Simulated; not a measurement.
# MnCl2: one candidate structure

Where does MnCl2 go from the start given, structure reported for this formula (R-3m, No. 166)?

The COD entry's cell or inner coordinates are ideal or old and differ from later refinements, so a difference from it is no clean test against experiment.

Method: DFT PBE, scalar-relativistic, plane waves, PAW.

**1. The system as given**

The structure is trigonal, space group R-3m (No. 166). Conventional cell: a = 3.686 Å, b = 3.686 Å, c = 17.470 Å, α = 90.00°, β = 90.00°, γ = 120.00°. Mn (site symmetry -3m) is surrounded by 6 Cl at 2.58 Å. Cl (site symmetry 3m) has 3 Mn at 2.58 Å as nearest neighbours.

Coordinates:

```xyz
3
Lattice="1.8430 1.0641 5.8233 -1.8430 1.0641 5.8233 0.0000 -2.1281 5.8233" Properties=species:S:1:pos:R:3 pbc="T T T"
Mn    0.0000    0.0000    0.0000
Cl    0.0000    0.0000    4.3675
Cl    0.0000    0.0000   13.1025
```

**2. Quick check of gap, pressure and forces**

input.yaml

```yaml
crystal:
  lattice:
    - [1.8430000783, 1.0640565913, 5.82333]
    - [-1.8430000783, 1.0640565913, 5.82333]
    - [0.0, -2.1281131826, 5.82333]
  atoms:
    - { symbol: Mn, position: [0.0, 0.0, 0.0], spin: 4.0 }
    - { symbol: Cl, position: [0.25, 0.25, 0.25] }
    - { symbol: Cl, position: [0.75, 0.75, 0.75] }
basis:
  ecutwfc: 420
kpoints:
  mp_grid: { grid: [6, 6, 6] }
hamiltonian:
  xc: pbe
scf:
  occupations: { method: gaussian, width: 0.1 }
  lower_state_search: "off"
output:
  forces: true
  stress: true
  eigenvalues: true
  populations: true
magnetization:
  spin_polarized: true
```

Command:

```console
> dft run input.yaml --threads 1 --pin off --max-ram 2560MiB --backend cpu --events-out ev --progress --plain --runs-dir out
```

What it wrote, cut to the lines that bear on the results:

```text
[...]
SCF converged after 11 iterations
an eigenvalue changed by more than its tolerance at an iteration that met the thresholds in force, so the SCF went on 1 time: the last check found none over its tolerance
Magnetization: 5.0000 μB (17.0000 up, 12.0000 down)
Absolute magnetization: 5.0000 μB (∫|ρ↑−ρ↓|, with the PAW one-centre terms)
Spin contamination: 0.0063 ħ² per cell (⟨S²⟩ above its minimum at these occupations)
Per-site moments (μB) at R_I (Å): [(4.411873457471356, 1.0636033925759365), (0.11334059728506325, 1.0636033925759365), (0.11334059728506317, 1.063603392575937)]
Free energy (F): -6060.995747 eV
[...]
E sigma→0 (E₀):  -6060.995747 eV
Fermi energy:    5.628053 eV
[...]
--- Forces (eV/Å), atoms counted from 1 ---
  atom   1  Mn    -0.00000000     0.00000000     0.00000000
  atom   2  Cl     0.00000000     0.00000000     0.53087285
  atom   3  Cl    -0.00000000    -0.00000000    -0.53087285
[...]
--- Stress (GPa, compression-positive) ---
       -0.426646       0.000000       0.000000
        0.000000      -0.426646       0.000000
        0.000000       0.000000      -1.071941
  P = ⅓ Tr σ = -0.6417 GPa (-6.417 kbar)
--- Band table (eV; the first three rows and the last of 64) ---
  k-point 0 ↑: bands = ["-76.1167", "-44.8720", "-44.8680", "-44.8680", "-10.5495", "-9.7875", "-0.3607", "1.0436", "1.0436", "2.7508", "2.7508", "2.9220", "2.9220", "3.0969", "3.1566", "4.6686", "4.6686", "8.0536", "10.0667", "13.2327", "13.2327"]
[...]
--- Löwdin populations: 3 sites ---
  site symbol       q [e]    m [muB]
     0     Mn     13.8467     4.6715
     1     Cl      7.5039     0.1509
     2     Cl      7.5039     0.1509
  spilling = 0.005019 (of n_electrons = 29.000000)
```

It took 7.1 s on 1 thread of Arm Neoverse V2, shared host; peak memory 0.37 GiB.

Per atom:

```csv
atom,moment in the atom's sphere (μB),Löwdin electrons
Mn1,4.41,13.85
Cl2,0.11,7.50
Cl3,0.11,7.50
```

The probe gives pressure -0.6 GPa, largest force 0.53 eV/Å, gap on this mesh 1.71 eV. With stress or forces this large, a rough relaxation on a coarse mesh goes ahead of the careful one.

**3. Rough relaxation on the coarse mesh**

input.yaml, as its differences from that of step 2:

```diff
@@ -6,5 +6,5 @@
   atoms:
-    - { symbol: Mn, position: [0.0, 0.0, 0.0], spin: 4.0 }
-    - { symbol: Cl, position: [0.25, 0.25, 0.25] }
-    - { symbol: Cl, position: [0.75, 0.75, 0.75] }
+    - { symbol: Mn, position: [0.0, 0.0, 0.0], spin: 4.85 }
+    - { symbol: Cl, position: [0.25, 0.25, 0.25], spin: 0.12 }
+    - { symbol: Cl, position: [0.75, 0.75, 0.75], spin: 0.12 }
 basis:
@@ -25 +25,6 @@
   spin_polarized: true
+relax:
+  adjacent_minimum: "off"
+  f_tol: 0.04
+  max_steps: 70
+  cell: { stress_tol: 0.4 }
```

Command:

```console
> dft run input.yaml --threads 1 --pin off --max-ram 2560MiB --backend cpu --events-out ev --progress --plain --runs-dir out
```

What it wrote:

```text
Warning: RAYON_NUM_THREADS=1 ignored (pool sized by the plan → 1); use --threads N
basis.fft_grid_basis auto: the FFT boxes are laid along the combinations [[1, 0, -1], [0, 1, -1], [0, 0, 1]] of the cell's own vectors, 3.686, 3.686 and 6.200 Å long. The dense box has 25×25×45 points. Along the cell's own vectors, as sized, it would have 45×45×45, 3.24 times as many. Of the 12 symmetry operations that the crystal satisfies within crystal.symmetry.tolerance (time reversal apart; of a slab, those that keep its plane) the dense box along the cell's own vectors carries 12, and the one as laid loses 8 of those. basis.fft_grid_basis: typed keeps the cell's own vectors: state it where this run's energies or levels are differenced outside the engine with another run's, or held beside a run that keeps those vectors.
Engine: dft, aarch64-unknown-linux-gnu
Pseudopotentials: kind: paw
Pseudopotential: Mn, paw, valence charge 15, recommended cutoff 420 eV (normal), Mn.paw
Pseudopotential: Cl, paw, valence charge 7, recommended cutoff 420 eV (normal), Cl.paw
Functional definition: PBE
  parameter kappa = 0.804
  parameter beta = 0.06672455060314922
  exchange = pbe_x(kappa = kappa, mu = beta*pi^2/3)
  correlation = pbe_c(beta = beta)
Crystal: 3 atoms, lattice volume = 68.519 Å³
Basis set: ecut = 420 eV, 1333 PW (Γ), FFT grids on a1−a3, a2−a3, a3, exchange–correlation on 50×50×90 points (8 copies of the dense FFT grid, shifted against one another)
Bands: 22, of which v1, the nominal top of the filled ones, is band 15 counted from 1 (14 counted from 0)
Symmetry: 12 space group operations
Space group: R-3m (ITA 166), of the structure as read, at distance tolerance 4.1e-5 Å
Magnetic group: BNS 166.97 (UNI 1327), of the structure as read, at distance tolerance 4.1e-5 Å
k-points: 32 of 216
Non-local potential: Mn, projectors of the file, l = 0: 3, l = 1: 2, l = 2: 3, l = 3: 1
Non-local potential: Cl, projectors of the file, l = 0: 2, l = 1: 2, l = 2: 2
PAW form: soft (Blöchl's): semilocal exchange-correlation on the pseudo side does not see the compensation charge
PAW one-centre angular grid: Mn, 590 points (default); XC on 64 Gauss nodes
PAW one-centre angular grid: Cl, 110 points (default); XC on 64 Gauss nodes
Initial density: superposition of atomic densities (chi_scale 0.1, normalization cell, long waves kept (reshape's long-wave potential 0.22 eV rms))
Starting moments: Σ|m| = 5.09 μB on 3 of 3 sites
Initial wavefunctions: pseudopotential atomic-orbital guess
Functional: x = pbe(κ = 0.804, μ = 0.2195149727645171), c = pbe(β = 0.06672455060314922)
SCF iter   1: F=—  HF=-6074.711337 eV  |F-HF|=—  |Δ(HF+E_count)|=         —  Δρ=4.23e-1 (↑9.50e-2 ↓4.23e-1)  dr2=2.29e2  dr2_m=2.10e1  M=0.468 μB ∫|m|=0.679 μB  β_m=0.30  ethr=3.10e-3  ⟨swp⟩=5.7  Hψ=6288  notcnv=0
preconditioner: auto → Kerker (q_TF=auto, 2.364 Å⁻¹)  [metal: Δε(μ)=0.013 eV  Ē_g=11.179 eV  σ=0.100 eV  W_gap=0.07  n_scr=16 (ndim 8)  ℏωp=20.6 eV  f_vac=0.043  D(μ)=4.01/eV (n_scr^D=36)]
spin=Collinear: Kerker preconditioning applied to the charge; magnetization (m = ρ↑ − ρ↓) channel mixes plain (no charge-response kernel on spin).
SCF iter   2: F=—  HF=-6063.666452 eV  |F-HF|=—  |Δ(HF+E_count)|=    1.10e1  Δρ=9.90e-2 (↑6.84e-2 ↓9.90e-2)  dr2=1.09e1  dr2_m=6.77e-1  M=4.975 μB ∫|m|=4.975 μB  β_m=1.00  ethr=3.10e-3  ⟨swp⟩=4.1  Hψ=4305  notcnv=0  defer=159
SCF iter   3: F=—  HF=-6061.334935 eV  |F-HF|=—  |Δ(HF+E_count)|=    2.33e0  Δρ=5.22e-2 (↑2.72e-2 ↓5.22e-2)  dr2=3.00e0  dr2_m=1.36e-1  M=5.000 μB ∫|m|=5.000 μB  β_m=0.30  ethr=3.10e-3  ⟨swp⟩=3.7  Hψ=3506  notcnv=0  defer=129
SCF iter   4: F=—  HF=-6060.921988 eV  |F-HF|=—  |Δ(HF+E_count)|=   4.13e-1  Δρ=3.46e-2 (↑3.46e-2 ↓1.57e-2)  dr2=6.30e-1  dr2_m=3.69e-1  M=5.000 μB ∫|m|=5.000 μB  β_m=1.00  ethr=3.10e-3  ⟨swp⟩=3.6  Hψ=3496  notcnv=0  defer=130
SCF iter   5: F=—  HF=-6060.800088 eV  |F-HF|=—  |Δ(HF+E_count)|=   1.22e-1  Δρ=1.03e-2 (↑1.03e-2 ↓4.46e-3)  dr2=1.81e-1  dr2_m=8.04e-3  M=5.000 μB ∫|m|=5.000 μB  β_m=1.00  ethr=2.17e-3  ⟨swp⟩=3.0  Hψ=2403  notcnv=0  defer=130
SCF iter   6: F=—  HF=-6060.859955 eV  |F-HF|=—  |Δ(HF+E_count)|=   5.99e-2  Δρ=4.30e-3 (↑4.30e-3 ↓2.87e-3)  dr2=3.61e-2  dr2_m=1.32e-3  M=5.000 μB ∫|m|=5.000 μB  β_m=0.30  ethr=6.24e-4  ⟨swp⟩=3.1  Hψ=2288  notcnv=0  defer=130
Mixer restart at iter 6: flushing history
spin-set hold released at iteration 6 (site moments contracting): the magnetisation degrees of freedom join the quasi-Newton model from the next iteration; the mixer history was flushed
SCF iter   7: F=—  HF=-6060.923885 eV  |F-HF|=—  |Δ(HF+E_count)|=   6.39e-2  Δρ=3.09e-3 (↑3.09e-3 ↓2.21e-3)  dr2=2.27e-2  dr2_m=9.42e-4  M=5.000 μB ∫|m|=5.000 μB  β_m=0.65  ethr=1.25e-4  ⟨swp⟩=1.5  Hψ=1711  notcnv=0  defer=130
SCF iter   8: F=—  HF=-6060.993929 eV  |F-HF|=—  |Δ(HF+E_count)|=   7.00e-2  Δρ=1.86e-3 (↑1.86e-3 ↓7.34e-4)  dr2=8.72e-3  dr2_m=4.22e-4  M=5.000 μB ∫|m|=5.000 μB  β_m=0.68  ethr=7.83e-5  ⟨swp⟩=2.0  Hψ=2457  notcnv=0  defer=130
SCF iter   9: F=—  HF=-6060.994472 eV  |F-HF|=—  |Δ(HF+E_count)|=   5.44e-4  Δρ=5.74e-4 (↑5.32e-4 ↓5.74e-4)  dr2=3.69e-3  dr2_m=1.92e-5  M=5.000 μB ∫|m|=5.000 μB  β_m=0.84  ethr=3.01e-5  ⟨swp⟩=2.1  Hψ=1664  notcnv=0  defer=130
SCF iter  10: F=—  HF=-6060.995569 eV  |F-HF|=—  |Δ(HF+E_count)|=   1.10e-3  Δρ=2.99e-4 (↑2.99e-4 ↓2.00e-4)  dr2=4.69e-4  dr2_m=4.57e-6  M=5.000 μB ∫|m|=5.000 μB  β_m=0.92  ethr=1.27e-5  ⟨swp⟩=2.0  Hψ=1797  notcnv=0  defer=130
SCF iter  11: F=—  HF=-6060.995741 eV  |F-HF|=—  |Δ(HF+E_count)|=   1.72e-4  Δρ=5.04e-5 (↑5.04e-5 ↓4.24e-5)  dr2=1.48e-5  dr2_m=2.31e-7  M=5.000 μB ∫|m|=5.000 μB  β_m=0.89  ethr=1.62e-6  ⟨swp⟩=2.0  Hψ=1808  notcnv=0  defer=130
SCF iter  12: F=—  HF=-6060.995746 eV  |F-HF|=—  |Δ(HF+E_count)|=   5.73e-6  Δρ=2.42e-5 (↑2.42e-5 ↓2.10e-5)  dr2=1.14e-6  dr2_m=4.82e-8  M=5.000 μB ∫|m|=5.000 μB  β_m=0.95  ethr=5.10e-8  ⟨swp⟩=2.4  Hψ=2076  notcnv=0  defer=130
iter 13 did not close the SCF: its close was put off until two iterations running show no level that it waits for move by more than its bar (scf_convergence_deferred on its scf_iter line)
SCF iter  13: F=-6060.995747 eV  HF=-6060.995747 eV  |F-HF|=8.90e-8  |Δ(HF+E_count)|=   8.97e-7  Δρ=5.22e-6 (↑5.22e-6 ↓3.61e-6)  dr2=4.68e-8  dr2_m=1.54e-9  M=5.000 μB ∫|m|=5.000 μB  β_m=0.97  ethr=3.45e-10  ⟨swp⟩=9.3  Hψ=8631  notcnv=0
iter 14 did not close the SCF: its close was put off until two iterations running show no level that it waits for move by more than its bar (scf_convergence_deferred on its scf_iter line)
SCF iter  14: F=-6060.995747 eV  HF=-6060.995747 eV  |F-HF|=8.50e-9  |Δ(HF+E_count)|=   9.54e-8  Δρ=1.33e-6 (↑1.13e-6 ↓1.33e-6)  dr2=6.16e-9  dr2_m=6.41e-11  M=5.000 μB ∫|m|=5.000 μB  β_m=0.99  ethr=1.61e-10  ⟨swp⟩=2.8  Hψ=4774  notcnv=0
SCF iter  15: F=-6060.995747 eV  HF=-6060.995747 eV  |F-HF|=5.61e-10  |Δ(HF+E_count)|=   9.83e-9  Δρ=3.59e-7 (↑3.46e-7 ↓3.59e-7)  dr2=3.75e-10  dr2_m=2.11e-12  M=5.000 μB ∫|m|=5.000 μB  ethr=2.12e-11  ⟨swp⟩=1.5  Hψ=3723  notcnv=0
SCF 1 converged in 15 iterations: F = -6060.995747 eV  dr2 = 3.75e-10
relax step   1: F+E_penalty+E_count = -6060.99574727 eV  Δ(F+E_penalty+E_count) = +0.000e0 eV  max|allowed force component| = 5.309e-1 eV/Å  Δτ_max = 0.0000 Å  P = -0.642 GPa  Ω = 68.519 Å³  (15 SCF iters, dr2 threshold 1.00e-7 eV, accepted)
[... 19 lines left out ...]
relax step   2: F+E_penalty+E_count = -6061.04298902 eV  Δ(F+E_penalty+E_count) = -4.724e-2 eV  max|allowed force component| = 3.026e-1 eV/Å  Δτ_max = 0.1942 Å  P = +0.975 GPa  Ω = 74.060 Å³  energy of the carried Pulay correction = -7.817e-4 eV  (9 SCF iters, dr2 threshold 3.00e-7 eV, accepted)
[... 11 lines left out ...]
relax step   3: F+E_penalty+E_count = -6061.06354148 eV  Δ(F+E_penalty+E_count) = -2.055e-2 eV  max|allowed force component| = 1.579e-2 eV/Å  Δτ_max = 0.0406 Å  P = +0.102 GPa  Ω = 73.806 Å³  energy of the carried Pulay correction = -7.471e-4 eV  (6 SCF iters, dr2 threshold 3.00e-7 eV, accepted)
[... 12 lines left out ...]
relax step   4: F+E_penalty+E_count = -6061.06787235 eV  Δ(F+E_penalty+E_count) = -4.331e-3 eV  max|allowed force component| = 3.264e-2 eV/Å  Δτ_max = 0.0083 Å  P = -0.022 GPa  Ω = 74.579 Å³  energy of the carried Pulay correction = -8.519e-4 eV  (6 SCF iters, dr2 threshold 3.00e-7 eV, accepted)
[... 13 lines left out ...]
relax step   5: F+E_penalty+E_count = -6061.07130147 eV  Δ(F+E_penalty+E_count) = -3.429e-3 eV  max|allowed force component| = 2.549e-2 eV/Å  Δτ_max = 0.0305 Å  P = +0.021 GPa  Ω = 76.245 Å³  energy of the carried Pulay correction = -1.074e-3 eV  (8 SCF iters, accepted)
[... 12 lines left out ...]
relax step   6: F+E_penalty+E_count = -6061.07180493 eV  Δ(F+E_penalty+E_count) = -5.035e-4 eV  max|allowed force component| = 5.840e-4 eV/Å  Δτ_max = 0.0195 Å  P = +0.049 GPa  Ω = 77.285 Å³  energy of the carried Pulay correction = -1.209e-3 eV  (7 SCF iters, accepted)
[... 10 lines left out ...]
relax step   7: F+E_penalty+E_count = -6061.07443879 eV  Δ(F+E_penalty+E_count) = -2.634e-3 eV  max|allowed force component| = 8.833e-4 eV/Å  Δτ_max = 0.0000 Å  P = +0.100 GPa  Ω = 77.285 Å³  stress off target by 1.45e-1 GPa  SCF on the basis re-selected at this cell (its energy is not comparable with the rows above)  (5 SCF iters)
basis re-selected at this cell: Δ(F+E_penalty+E_count) = -2.634e-3 eV, ΔP = +0.050 GPa vs the last step (what re-selecting the basis moved, of the pressure what is left beyond the Pulay correction that the steps carried, after the strain that the cell walked since its last selection, with what the two solves' SCF thresholds leave and, on support functions, any second-order correction that the steps lacked; it is no measure of the basis error at this ecutwfc). The dense FFT grid was sized anew with the basis: this SCF ran on 25×25×48 points, the steps before it on 25×25×45, so part of this shift can come from that change (see relax.cell in the input reference). This SCF's stress stands 1.45e-1 GPa from its target on what of the cell is left free (relax.cell.stress_tol is 4.00e-1 GPa) and its largest allowed force component is 8.83e-4 eV/Å (relax.f_tol is 4.00e-2 eV/Å): within both
SCF converged after 5 iterations
Magnetization: 5.0000 μB (17.0000 up, 12.0000 down)
Absolute magnetization: 5.0000 μB (∫|ρ↑−ρ↓|, with the PAW one-centre terms)
Spin contamination: 0.0062 ħ² per cell (⟨S²⟩ above its minimum at these occupations)
Per-site moments (μB) at R_I (Å): [(4.389320976341268, 1.052303756871051), (0.11425073177236927, 1.052303756871051), (0.11425073177236948, 1.052303756871051)]
Free energy (F): -6061.074439 eV
Harris-Foulkes:  -6061.074439 eV  (|F-HF|=1.86e-9)
Internal energy: -6061.074439 eV  (E = F + TS)
E sigma→0 (E₀):  -6061.074439 eV
Fermi energy:    4.459290 eV
--- Per-component energies (eV) ---
  E_band       = -442.932882
  E_kinetic    = 619.795615
  E_local      = -4063.757136  (includes V_loc(G=0)·N_el)
  E_nonlocal   = 311.528132
  E_hartree    = 1689.395193
  E_xc         = -324.000886
  E_vxc        = -384.223661  (∫ρ·V_xc dr)
  E_paw        = -2626.981055  (= ΣΔE_a)
  E_vpaw       = -305.065957  (= ΣTr[D̂ρ^β])
  E_aug_tail   = 0.000170  (compensation charges beyond the density's cutoff)
  E_ewald      = -1667.054471
  E_smearing   = -0.000000  (= −TS)
  E_closure    = -0.000000  (closes the sum)
  Σ components = -6061.074439   (vs F -6061.074439, Δ=0.00e0)
--- Forces (eV/Å), atoms counted from 1 ---
  atom   1  Mn     0.00000000     0.00000000     0.00000000
  atom   2  Cl     0.00000000     0.00000000     0.00088335
  atom   3  Cl     0.00000000    -0.00000000    -0.00088335
  max |Σ_I F_I| component: 2.17e-19 eV/Å
--- Stress (GPa, compression-positive) ---
        0.076826       0.000000       0.000000
        0.000000       0.076826      -0.000000
        0.000000      -0.000000       0.145187
  P = ⅓ Tr σ = 0.0996 GPa (0.996 kbar)
--- Band table (eV; the first three rows and the last of 64) ---
  k-point 0 ↑: bands = ["-77.3319", "-46.1001", "-46.0797", "-46.0797", "-11.8379", "-11.1488", "-1.3776", "-0.3939", "-0.3939", "1.4943", "1.4943", "1.5102", "1.5102", "1.5737", "1.9350", "3.5559", "3.5559", "6.9525", "8.7637", "11.8885", "11.8885", "12.2290"]
  k-point 1 ↑: bands = ["-77.3318", "-46.0999", "-46.0811", "-46.0800", "-11.7052", "-11.1191", "-1.1880", "-0.5870", "-0.3328", "0.4370", "0.9463", "1.5245", "1.6732", "1.9187", "2.1168", "3.2073", "3.4630", "7.8363", "9.6535", "10.8134", "12.3715", "12.5640"]
  k-point 2 ↑: bands = ["-77.3317", "-46.0995", "-46.0839", "-46.0807", "-11.4022", "-11.0772", "-1.2573", "-0.7698", "-0.2411", "-0.2361", "0.6013", "0.9753", "1.6116", "1.9036", "2.0606", "3.1772", "3.4279", "8.7236", "9.8138", "11.6261", "12.0978", "12.5920"]
  k-point 31 ↓: bands = ["-72.4297", "-41.2851", "-41.2727", "-41.2727", "-11.6203", "-11.0507", "-0.5489", "0.6856", "0.6856", "1.1371", "1.6181", "1.6181", "5.6628", "5.6628", "5.9131", "6.7414", "6.7414", "8.8168", "9.2075", "11.4000", "12.8155", "12.8155"]
--- Relaxed structure (6 steps of the walk, 6 accepted, 1 SCFs on fresh bases) ---
  F+E_penalty+E_count = -6061.07443879 eV   max|allowed force component| = 8.833e-4 eV/Å   (the final SCF, on the basis selected at the relaxed cell)
  cell:  # Å, volume = 77.2847 Å³
    - [1.8567830132222871, 1.0720141725106118, 6.471135184924172]
    - [-1.8567830132222871, 1.0720141725106118, 6.471135184924172]
    - [-7.85850473454672e-33, -2.144028345021223, 6.471135184924172]
  atoms:
    - { symbol: Mn, position: [-1.3901627112365447e-18, -1.390162711236541e-18, -1.3901627112365422e-18] }
    - { symbol: Cl, position: [0.26212639496325785, 0.26212639496325785, 0.2621263949632578] }
    - { symbol: Cl, position: [0.7378736050367423, 0.7378736050367423, 0.7378736050367422] }
--- Löwdin populations: 3 sites ---
  site symbol       q [e]    m [muB]
     0     Mn     13.8451     4.6597
     1     Cl      7.5060     0.1555
     2     Cl      7.5060     0.1555
  spilling = 0.004927 (of n_electrons = 29.000000)
```

Wall time 39 s (1 thread of Arm Neoverse V2, shared host); peak memory 0.39 GiB.

Step by step:

| step | energy from step 1 (eV/cell) | largest force component (eV/Å) | pressure (GPa) | volume (Å³) |
| --- | --- | --- | --- | --- |
| 1 | 0.0000 | 0.5309 | -0.64 | 68.52 |
| 2 | -0.0472 | 0.3026 | 0.97 | 74.06 |
| 3 | -0.0678 | 0.0158 | 0.10 | 73.81 |
| 4 | -0.0721 | 0.0326 | -0.02 | 74.58 |
| 5 | -0.0756 | 0.0255 | 0.02 | 76.25 |
| 6 | -0.0761 | 0.0006 | 0.05 | 77.28 |
| 7 | -0.0787 | 0.0009 | 0.10 | 77.28 |

Step 1 is the start. Step 7 repeats the geometry before it on a plane-wave basis chosen anew for that cell, so its energy need not be comparable with the rows above.

Lengths and angles in the start's conventional setting:

|  | before | after | change |
| --- | --- | --- | --- |
| a (Å) | 3.686 | 3.714 | +0.7 % |
| b (Å) | 3.686 | 3.714 | +0.7 % |
| c (Å) | 17.470 | 19.413 | +11.1 % |
| volume (Å³/atom) | 22.84 | 25.76 | +12.8 % |
| shortest distance (Å) | 2.578 | 2.551 | -1.1 % |
| space group (0.01 Å) | R-3m | R-3m | same |

The end holds layers, chains or molecules that no bond joins, and this functional has no dispersion term, so the space between them comes out too large.

The run keeps the 12 symmetry operations of the start, so it could not have lowered the symmetry.

By site:

| atom | moment in the atom's sphere (μB) | Löwdin electrons |
| --- | --- | --- |
| Mn1 | 4.39 | 13.84 |
| Cl2 | 0.11 | 7.51 |
| Cl3 | 0.11 | 7.51 |

(Continued in part 2 of 2.)
